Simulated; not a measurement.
# Cl on Cu (Copper) (111)

Aim: for Cu (Copper), compare the adsorption sites of Cl.

Program: an electronic-structure code. Level of theory: DFT PBE, scalar-relativistic, plane waves, PAW. These are calculated values, not measurements.

2 further runs of the same task are left out: 2 set aside as unsound or not needed.

### 1 The starting structure

The structure is trigonal, space group P3m1 (No. 156). Conventional cell: a = 2.567 Å, b = 2.567 Å, c = 23.287 Å, α = 90.00°, β = 90.00°, γ = 120.00°. Around Cu (site symmetry 3m) lie 9 Cu at 2.57 Å. Cu (site symmetry 3m) is surrounded by 12 Cu at 2.54 to 2.57 Å. Cu (site symmetry 3m) has 9 Cu at 2.54 to 2.57 Å in its first shell of neighbours.

Coordinates:

```cif
data_structure
_symmetry_space_group_name_H-M 'P 1'
_symmetry_Int_Tables_number 1
_cell_length_a 5.1332
_cell_length_b 5.1332
_cell_length_c 23.2869
_cell_angle_alpha 90.000
_cell_angle_beta 90.000
_cell_angle_gamma 120.000
_cell_volume 531.40
loop_
_atom_site_label
_atom_site_type_symbol
_atom_site_fract_x
_atom_site_fract_y
_atom_site_fract_z
_atom_site_occupancy
Cu1 Cu 0.33333 0.16667 0.36501 1
Cu2 Cu 0.33333 0.66667 0.36501 1
Cu3 Cu 0.83333 0.16667 0.36501 1
Cu4 Cu 0.83333 0.66667 0.36501 1
Cu5 Cu 0.66667 0.33333 0.45500 1
Cu6 Cu 0.66667 0.83333 0.45500 1
Cu7 Cu 0.16667 0.33333 0.45500 1
Cu8 Cu 0.16667 0.83333 0.45500 1
Cu9 Cu 0.00000 0.50000 0.54368 1
Cu10 Cu 0.00000 0.00000 0.54368 1
Cu11 Cu 0.50000 0.50000 0.54368 1
Cu12 Cu 0.50000 0.00000 0.54368 1
Cu13 Cu 0.33333 0.66667 0.63241 1
Cu14 Cu 0.33333 0.16667 0.63241 1
Cu15 Cu 0.83333 0.66667 0.63241 1
Cu16 Cu 0.83333 0.16667 0.63241 1
```

Miller indices refer to the conventional cell of the relaxed bulk, Fm-3m (No. 225): a = 3.630 Å, b = 3.630 Å, c = 3.630 Å, α = 90.00°, β = 90.00°, γ = 90.00°.

It is a (111) slab, 6.3 Å thick as cut, with 17 Å of vacuum, in a 2×2 surface cell; its outer planes are Cu (top) and Cu (bottom). An earlier relaxation, lower half held, gave -105999.0263 eV, work function 4.80 eV.

### 2 Cl at the top (Cu) site

input.yaml reads:

```yaml
crystal:
  lattice:
    - [5.1332392107, 0.0, 0.0]
    - [-2.5666196053, 4.4455155601, 0.0]
    - [0.0, 0.0, 25.2869083969]
  atoms:
    - { symbol: Cu, position: [0.3333333333, 0.1666666667, 0.3361423178] }
    - { symbol: Cu, position: [0.3333333333, 0.6666666667, 0.3361423178] }
    - { symbol: Cu, position: [0.8333333333, 0.1666666667, 0.3361423178] }
    - { symbol: Cu, position: [0.8333333333, 0.6666666667, 0.3361423178] }
    - { symbol: Cu, position: [0.6666666667, 0.3333333333, 0.4190166693] }
    - { symbol: Cu, position: [0.6666666667, 0.8333333333, 0.4190166693] }
    - { symbol: Cu, position: [0.1666666667, 0.3333333333, 0.4190166693] }
    - { symbol: Cu, position: [0.1666666667, 0.8333333333, 0.4190166693] }
    - { symbol: Cu, position: [0.0, 0.5, 0.5006798491] }
    - { symbol: Cu, position: [0.0, 0.0, 0.5006798491] }
    - { symbol: Cu, position: [0.5, 0.5, 0.5006798491] }
    - { symbol: Cu, position: [0.5, 0.0, 0.5006798491] }
    - { symbol: Cu, position: [0.3333333333, 0.6666666667, 0.5823943372] }
    - { symbol: Cu, position: [0.3333333333, 0.1666666667, 0.5823943372] }
    - { symbol: Cu, position: [0.8333333333, 0.6666666667, 0.5823943372] }
    - { symbol: Cu, position: [0.8333333333, 0.1666666667, 0.5823943372] }
    - { symbol: Cl, position: [0.3333333333, 0.6666666667, 0.67493234] }
basis:
  ecutwfc: 420
kpoints:
  mp_grid: { grid: [6, 6, 1] }
hamiltonian:
  xc: pbe
scf:
  occupations: { method: gaussian, width: 0.1 }
output:
  forces: true
  eigenvalues: true
  write_density: true
  write_potential: true
  elf: true
  volumetric_format: npy
relax:
  adjacent_minimum: "off"
  f_tol: 0.03
  max_steps: 70
  constraints: [{ sites: [0, 1, 2, 3, 4, 5, 6, 7] }]
efield:
  axis: 3
  dipole_correction: true
```

Command:

```bash
dft run input.yaml --threads 4 --pin off --max-ram 10240MiB --backend cpu --events-out ev --progress --plain --runs-dir out
```

The program printed:

```text
Warning: RAYON_NUM_THREADS=4 ignored (pool sized by the plan → 4); use --threads N
Engine: dft, x86_64-unknown-linux-gnu
Pseudopotentials: kind: paw
Pseudopotential: Cu, paw, valence charge 19, recommended cutoff 420 eV (normal), Cu.paw
Pseudopotential: Cl, paw, valence charge 7, recommended cutoff 420 eV (normal), Cl.paw
Functional definition: PBE
  parameter kappa = 0.804
  parameter beta = 0.06672455060314922
  exchange = pbe_x(kappa = kappa, mu = beta*pi^2/3)
  correlation = pbe_c(beta = beta)
Crystal: 17 atoms, lattice volume = 577.045 Å³
Basis set: ecut = 420 eV, 11323 PW (Γ), exchange–correlation on 72×72×360 points (8 copies of the dense FFT grid, shifted against one another)
Bands: 187, of which v1, the nominal top of the filled ones, is band 156 counted from 1 (155 counted from 0)
Symmetry: 6 space group operations
Space group: P3m1 (ITA 156), of the structure as read, at distance tolerance 8.3e-5 Å
k-points: 7 of 36 (time reversal used)
Non-local potential: Cu, projectors of the file, l = 0: 3, l = 1: 2, l = 2: 3, l = 3: 1
Non-local potential: Cl, projectors of the file, l = 0: 2, l = 1: 2, l = 2: 2
PAW form: soft (Blöchl's): semilocal exchange-correlation on the pseudo side does not see the compensation charge
PAW one-centre angular grid: Cu, 590 points (default); XC on 64 Gauss nodes
PAW one-centre angular grid: Cl, 110 points (default); XC on 64 Gauss nodes
Initial density: superposition of atomic densities (neutral atoms: chi_scale 0, normalization atom), corrected by the library's trained network
Initial wavefunctions: pseudopotential atomic-orbital guess
Functional: x = pbe(κ = 0.804, μ = 0.2195149727645171), c = pbe(β = 0.06672455060314922)
SCF iter   1: F=—  HF=-107079.728997 eV  |F-HF|=—  |Δ(HF+E_count)|=         —  Δρ=4.59e-3  dr2=7.67e-1  ethr=1.77e-3  p=-0.270 e·Å  D=-8.46e-2 V/Å  ΔV_dip=2.14 eV  dr2_dipole=3.18e-1  V_vac-E_F(+/−)=6.94/4.80 eV  ⟨swp⟩=7.3  Hψ=5382  notcnv=0  defer=111
efield: sawtooth ramp at fractional position 0.9555 (placed from the atoms, in the widest stretch of the axis that holds none; the zero of the levels goes with the place), width 0.1000; the density the first Hamiltonian is built on has a dipole p = -0.270 e·Å; the dipole correction subtracts the counter field D = -8.46e-2 V/Å, which shifts the + side's vacuum level by +2.14 eV against the − side's; the planar-averaged density in the ramp window peaks in size at 8.1e-5 e/Å³
preconditioner: auto → LDOS  [metal: Δε(μ)=0.055 eV  Ē_g=8.587 eV  σ=0.100 eV  W_gap=0.30  n_scr=138 (ndim 8)  ℏωp=20.9 eV  f_vac=0.598  D(μ)=10.38/eV (n_scr^D=68)  β→1.0]
SCF iter   2: F=—  HF=-107079.724007 eV  |F-HF|=—  |Δ(HF+E_count)|=   4.99e-3  Δρ=2.88e-3  dr2=8.55e-2  ethr=2.47e-4  p=-0.238 e·Å  D=-7.48e-2 V/Å  ΔV_dip=1.89 eV  dr2_dipole=1.18e-2  V_vac-E_F(+/−)=6.83/4.94 eV  ⟨swp⟩=1.4  Hψ=1524  notcnv=0  defer=139
SCF iter   3: F=—  HF=-107079.729825 eV  |F-HF|=—  |Δ(HF+E_count)|=   5.82e-3  Δρ=3.39e-3  dr2=5.71e-2  ethr=2.75e-5  p=-0.241 e·Å  D=-7.55e-2 V/Å  ΔV_dip=1.91 eV  dr2_dipole=7.96e-3  V_vac-E_F(+/−)=6.79/4.88 eV  ⟨swp⟩=2.0  Hψ=1873  notcnv=0  defer=139
SCF iter   4: F=—  HF=-107079.722902 eV  |F-HF|=—  |Δ(HF+E_count)|=   6.92e-3  Δρ=1.45e-3  dr2=8.98e-3  ethr=1.84e-5  p=-0.233 e·Å  D=-7.31e-2 V/Å  ΔV_dip=1.85 eV  dr2_dipole=9.48e-4  V_vac-E_F(+/−)=6.74/4.89 eV  ⟨swp⟩=2.0  Hψ=1751  notcnv=0  defer=139
SCF iter   5: F=—  HF=-107079.721614 eV  |F-HF|=—  |Δ(HF+E_count)|=   1.29e-3  Δρ=2.73e-4  dr2=5.17e-4  ethr=2.89e-6  p=-0.230 e·Å  D=-7.20e-2 V/Å  ΔV_dip=1.82 eV  dr2_dipole=8.77e-6  V_vac-E_F(+/−)=6.72/4.90 eV  ⟨swp⟩=2.9  Hψ=1915  notcnv=0  defer=137
SCF iter   6: F=—  HF=-107079.721797 eV  |F-HF|=—  |Δ(HF+E_count)|=   1.82e-4  Δρ=2.74e-4  dr2=3.27e-4  ethr=1.66e-7  p=-0.229 e·Å  D=-7.18e-2 V/Å  ΔV_dip=1.82 eV  dr2_dipole=3.53e-8  V_vac-E_F(+/−)=6.71/4.90 eV  ⟨swp⟩=2.3  Hψ=2005  notcnv=0  defer=137
SCF iter   7: F=—  HF=-107079.721805 eV  |F-HF|=—  |Δ(HF+E_count)|=   8.38e-6  Δρ=6.86e-5  dr2=5.81e-5  ethr=1.05e-7  p=-0.229 e·Å  D=-7.17e-2 V/Å  ΔV_dip=1.81 eV  dr2_dipole=1.10e-6  V_vac-E_F(+/−)=6.71/4.90 eV  ⟨swp⟩=2.1  Hψ=1749  notcnv=0  defer=137
SCF iter   8: F=-107079.721818 eV  HF=-107079.721835 eV  |F-HF|=1.61e-5  |Δ(HF+E_count)|=   2.97e-5  Δρ=5.82e-5  dr2=2.06e-5  ethr=7.23e-9  p=-0.229 e·Å  D=-7.17e-2 V/Å  ΔV_dip=1.81 eV  dr2_dipole=1.26e-6  V_vac-E_F(+/−)=6.72/4.90 eV  ⟨swp⟩=26.7  Hψ=16458  notcnv=0
SCF 1 converged in 8 iterations: F = -107079.721818 eV  dr2 = 2.06e-5
relax step   1: F+E_penalty+E_count = -107079.72181848 eV  Δ(F+E_penalty+E_count) = +0.000e0 eV  max|allowed force component| = 1.159e0 eV/Å  Δτ_max = 0.0000 Å  (8 SCF iters, dr2 threshold 2.25e-5 eV, accepted)
[... 13 lines left out ...]
relax step   2: F+E_penalty+E_count = -107079.80953556 eV  Δ(F+E_penalty+E_count) = -8.772e-2 eV  max|allowed force component| = 5.951e-1 eV/Å  Δτ_max = 0.1049 Å  (7 SCF iters, dr2 threshold 8.40e-5 eV, accepted)
[... 9 lines left out ...]
relax step   3: F+E_penalty+E_count = -107079.82809550 eV  Δ(F+E_penalty+E_count) = -1.856e-2 eV  max|allowed force component| = 1.010e-1 eV/Å  Δτ_max = 0.0558 Å  (6 SCF iters, dr2 threshold 2.21e-5 eV, accepted)
[... 13 lines left out ...]
relax step   4: F+E_penalty+E_count = -107079.83254195 eV  Δ(F+E_penalty+E_count) = -4.446e-3 eV  max|allowed force component| = 8.868e-3 eV/Å  Δτ_max = 0.0448 Å  (10 SCF iters, accepted)
WARN: The output density's exchange-correlation potential varies sharply where the density is thin. Do not read a vacuum level from v_tot or v_xc, or from such a field of the output density. On a cell that repeats whose density bears no net charge and no dipole along the vacuum's axis use v_es (v_loc + v_h of the components); under efield.dipole_correction with no amplitude use v_es + v_field, which holds any external_charges[].barrier, or the levels of the report's work_function block, which leave it out; under a non-zero efield.amplitude the vacuum is tilted and has no level; on a cell that repeats and bears such a dipole with no correction it is tilted too, and efield.dipole_correction with no amplitude gives each side of its ramp a level where efield: is served; in a cell that repeats whose density bears a net charge (total_charge, or a fill off its count) it is curved and has none; of a slab under crystal.periodic whose density bears no net charge use v_es, which has a level on each side, short of where the two are joined; of another it falls or rises all the way out and has none; of a slab beside external_charges read slab_vacuum_level instead, which it has where they leave it neutral. The grid or the basis barely resolves most such structure, and the values can differ between equally converged runs; as a rule a tighter scf.convergence.dr2_threshold does not remove it. Where the density itself ripples (under the LDA too) a higher basis.ecutwfc lessens it. The files hold the spikes' plane waves up to the density's cutoff. Files: v_tot_of_output_density and the like, and their columns of v_z.tsv (output.write_potential); v_xc_of_output_density and the like, and their columns of v_comp_z.tsv (output.write_potential_components). Measured: with its Gaussian average of σ = 0.25 Å subtracted twice, the exchange-correlation potential is over 0.1 eV at 563 of the grid points where the equally averaged density (valence and model cores) is under 1e-3 e/Å³, and 0.462 eV at the most among them, at an averaged density of 8.3e-4 e/Å³. The input density's (outcome.potential() and, of a run that writes arrays, v_tot and v_xc) is over 0.1 eV, so measured, at 2554 points of its own thin density, 0.461 eV at the most. See output.write_potential in the manual, Limitations
SCF converged after 10 iterations
Free energy (F): -107079.832542 eV
Harris-Foulkes:  -107079.832542 eV  (|F-HF|=2.46e-7)
Internal energy: -107079.779469 eV  (E = F + TS)
E sigma→0 (E₀):  -107079.806006 eV
Entropy (-TS):   -0.053073 eV (-3.122 meV/atom)
Fermi energy:    2.076230 eV
Dipole field:    D = -0.055803 V/Å  (p = -0.177952 e·Å, saw-weighted, corrected)
Work function:   Φ+ = 6.3131 eV   Φ− = 4.9021 eV
Levels:          The Fermi level and band energies are counted from a zero that moves with the ramp; work functions are not
--- Per-component energies (eV) ---
  E_band       = -10164.309987
  E_kinetic    = 4953.027058
  E_local      = -782458.047053  (includes V_loc(G=0)·N_el)
  E_nonlocal   = 6288.073178
  E_hartree    = 385146.016669
  E_xc         = -1529.627004
  E_vxc        = -1956.774270  (∫ρ·V_xc dr)
  E_paw        = -27285.956743  (= ΣΔE_a)
  E_vpaw       = -7264.710199  (= ΣTr[D̂ρ^β])
  E_aug_tail   = 0.004426  (compensation charges beyond the density's cutoff)
  E_efield     = 0.004965  (sawtooth field / dipole correction)
  E_vefield    = -17.979299  (∫n·V_field dr)
  E_ewald      = 307806.725034
  E_smearing   = -0.053073  (= −TS)
  E_closure    = -0.000000  (closes the sum)
  Σ components = -107079.832542   (vs F -107079.832542, Δ=0.00e0)
--- Forces (eV/Å), atoms counted from 1 ---
  atom   1  Cu     0.00407550     0.00235299     0.05442601
  atom   2  Cu     0.00000000    -0.00000000     0.09217655
  atom   3  Cu    -0.00407550     0.00235299     0.05442601
  atom   4  Cu    -0.00000000    -0.00470599     0.05442601
  atom   5  Cu     0.00000000    -0.00000000    -0.05180312
  atom   6  Cu     0.01255398     0.00724804    -0.07091084
  atom   7  Cu    -0.00000000    -0.01449609    -0.07091084
  atom   8  Cu    -0.01255398     0.00724804    -0.07091084
  atom   9  Cu    -0.00240321    -0.00138750     0.00305654
  atom  10  Cu     0.00000000     0.00000000    -0.00079316
  atom  11  Cu     0.00240321    -0.00138750     0.00305654
  atom  12  Cu     0.00000000     0.00277499     0.00305654
  atom  13  Cu    -0.00000000     0.00000000     0.00162794
  atom  14  Cu     0.00211815     0.00122292     0.00266116
  atom  15  Cu    -0.00000000    -0.00244583     0.00266116
  atom  16  Cu    -0.00211815     0.00122292     0.00266116
  atom  17  Cl    -0.00000000     0.00000000    -0.00886834
  max |Σ_I F_I| component: 3.85e-5 eV/Å
--- Band table (eV; the first three rows and the last of 7) ---
  k-point 0: bands = ["-110.4247", "-110.3727", "-110.3675", "-110.3593", "-110.3557", "-110.3557", "-110.3521", "-110.3468", "-110.3468", "-110.1092", "-110.1017", "-110.0983", "-110.0983", "-110.0730", "-110.0665", "-110.0665", "-67.8256", "-67.7895", "-67.7895", "-67.7860", "-67.7787", "-67.7787", "-67.7724", "-67.7724", "-67.7691", "-67.7679", "-67.7471", "-67.7314", "-67.7314", "-67.7292", "-67.7191", "-67.7191", "-67.7166", "-67.7135", "-67.7135", "-67.7101", "-67.7049", "-67.7049", "-67.7013", "-67.6958", "-67.6958", "-67.6851", "-67.6851", "-67.5501", "-67.5501", "-67.5469", "-67.5460", "-67.4964", "-67.4964", "-67.4919", "-67.4916", "-67.4916", "-67.4717", "-67.4717", "-67.4559", "-67.4559", "-67.4448", "-67.4263", "-67.4184", "-67.4144", "-67.4144", "-67.3892", "-67.3834", "-67.3834", "-12.3747", "-6.7219", "-5.4427", "-3.7939", "-2.9268", "-2.6646", "-2.6385", "-2.6385", "-2.5028", "-2.5028", "-2.4950", "-2.2601", "-2.1167", "-2.1167", "-2.0592", "-2.0592", "-2.0505", "-1.9962", "-1.9962", "-1.9795", "-1.7793", "-1.6751", "-1.6751", "-1.5470", "-1.2321", "-1.2321", "-1.0087", "-0.8658", "-0.8658", "-0.8483", "-0.8341", "-0.7782", "-0.7611", "-0.7611", "-0.7173", "-0.7173", "-0.6861", "-0.6861", "-0.6644", "-0.5671", "-0.5671", "-0.5243", "-0.5243", "-0.4939", "-0.4623", "-0.4623", "-0.4338", "-0.4338", "-0.3227", "-0.2032", "-0.2032", "-0.1859", "-0.0463", "0.0348", "0.0348", "0.0729", "0.0729", "0.1854", "0.1854", "0.3013", "0.3013", "0.3378", "0.4290", "0.4545", "0.4545", "0.4772", "0.4772", "0.5556", "0.5556", "0.5767", "0.6083", "0.6083", "0.6121", "0.6138", "0.6140", "0.6140", "0.6596", "0.6596", "0.6817", "0.6817", "0.6919", "0.7676", "0.7676", "0.8439", "0.8439", "0.8441", "0.8543", "1.4736", "1.9338", "2.0378", "2.0378", "2.9113", "2.9982", "2.9982", "3.1020", "3.4874", "3.5621", "3.5621", "3.7033", "3.7963", "3.7963", "6.4166", "6.4166", "6.4532", "6.5688", "7.2070", "7.2070", "7.4700", "7.5801", "8.0823", "8.1441", "8.1441", "8.2890", "9.0368", "9.4910", "9.4910", "9.5304", "9.8516", "10.2561", "10.9400", "10.9400", "11.2970", "11.7816"]
[... 3 lines left out ...]
--- Relaxed structure (4 steps of the walk, 4 accepted, 0 SCFs on fresh bases) ---
  F+E_penalty+E_count = -107079.83254195 eV   max|allowed force component| = 8.868e-3 eV/Å
  atoms:
    - { symbol: Cu, position: [0.33333333333333337, 0.1666666666666666, 0.3361423177999999] }
    - { symbol: Cu, position: [0.33333333333333337, 0.6666666666666666, 0.3361423177999999] }
    - { symbol: Cu, position: [0.8333333333333335, 0.1666666666666666, 0.3361423177999999] }
    - { symbol: Cu, position: [0.8333333333333335, 0.6666666666666666, 0.3361423177999999] }
    - { symbol: Cu, position: [0.6666666666666667, 0.33333333333333326, 0.4190166692999999] }
    - { symbol: Cu, position: [0.6666666666666667, 0.8333333333333333, 0.4190166692999999] }
    - { symbol: Cu, position: [0.16666666666666669, 0.33333333333333326, 0.4190166692999999] }
    - { symbol: Cu, position: [0.16666666666666669, 0.8333333333333333, 0.4190166692999999] }
    - { symbol: Cu, position: [0.0016606114574919673, 0.5008303057287459, 0.5012520633707952] }
    - { symbol: Cu, position: [6.579525302183073e-18, -3.487932789054075e-17, 0.5011435113241008] }
    - { symbol: Cu, position: [0.4991696942712541, 0.500830305728746, 0.5012520633707952] }
    - { symbol: Cu, position: [0.49916969427125396, -0.0016606114574919582, 0.5012520633707952] }
    - { symbol: Cu, position: [0.33333333333333337, 0.6666666666666666, 0.5845731067227528] }
    - { symbol: Cu, position: [0.33325844281930816, 0.16662922140965403, 0.5822634189058069] }
    - { symbol: Cu, position: [0.8333707785903461, 0.6667415571806918, 0.5822634189058069] }
    - { symbol: Cu, position: [0.833370778590346, 0.16662922140965403, 0.5822634189058069] }
    - { symbol: Cl, position: [0.33333333333333337, 0.6666666666666666, 0.6703486856483124] }
```

It took 4.2 min on 4 threads of AMD EPYC (Zen 3), shared host; peak memory 2.4 GiB.

The steps of the relaxation:

| step | E - E(step 1) (eV/cell) | largest force component (eV/Å) |
| --- | --- | --- |
| 1 | 0.0000 | 1.1593 |
| 2 | -0.0877 | 0.5951 |
| 3 | -0.1063 | 0.1010 |
| 4 | -0.1107 | 0.0089 |

Step 1 is the start.

The cell repeats along c, and a dipole correction in the vacuum removes the field between the copies.

Atoms 1, 2, 3, 4, 5, 6, 7, 8, counted from 1, stay fixed.

Read from this run: work function 6.31 eV (top face), 4.90 eV (bottom face); dipole along +c -0.178 e·Å per cell.

Density in a lattice plane of the grid's cell (edges 5.13 and 25.29 Å, at 0.667 of the third edge), which holds Cu and Cl.

Ten even steps from ' ' (-0.01 e/Å³) to '@' (21.54 e/Å³):
```
            
            
            
            
            
            
            
    ##    ++
            
            
            
            
    @@    @@
            
            
            
            
            
            
            
```
Columns run along the first of these edges and rows up along the second, over one cell in 6 and 20 even steps from the bottom left corner. Atoms in the plane (fractional): Cu at (0.33, 0.34), Cu at (0.83, 0.34), Cu at (0.33, 0.58), Cu at (0.83, 0.58), Cl at (0.33, 0.67).

ELF in the same plane.

Ten even steps from '0' (0.00) to '9' (0.86):
```
000000
000000
000000
000000
001000
299930
098910
125114
221222
223223
222222
113113
116116
221221
000000
000000
000000
000000
000000
000000
```
Columns run along the first of these edges and rows up along the second, over one cell in 6 and 20 even steps from the bottom left corner. Atoms in the plane (fractional): Cu at (0.33, 0.34), Cu at (0.83, 0.34), Cu at (0.33, 0.58), Cu at (0.83, 0.58), Cl at (0.33, 0.67).

Both are smooth fields of the valence electrons: close to the nuclei they are not physical.

Maxima of ELF outside the ion cores: 0.89 beside Cl, off the lines to its neighbours, 0.8 Å from Cl.

(Continued in part 2 of 4.)
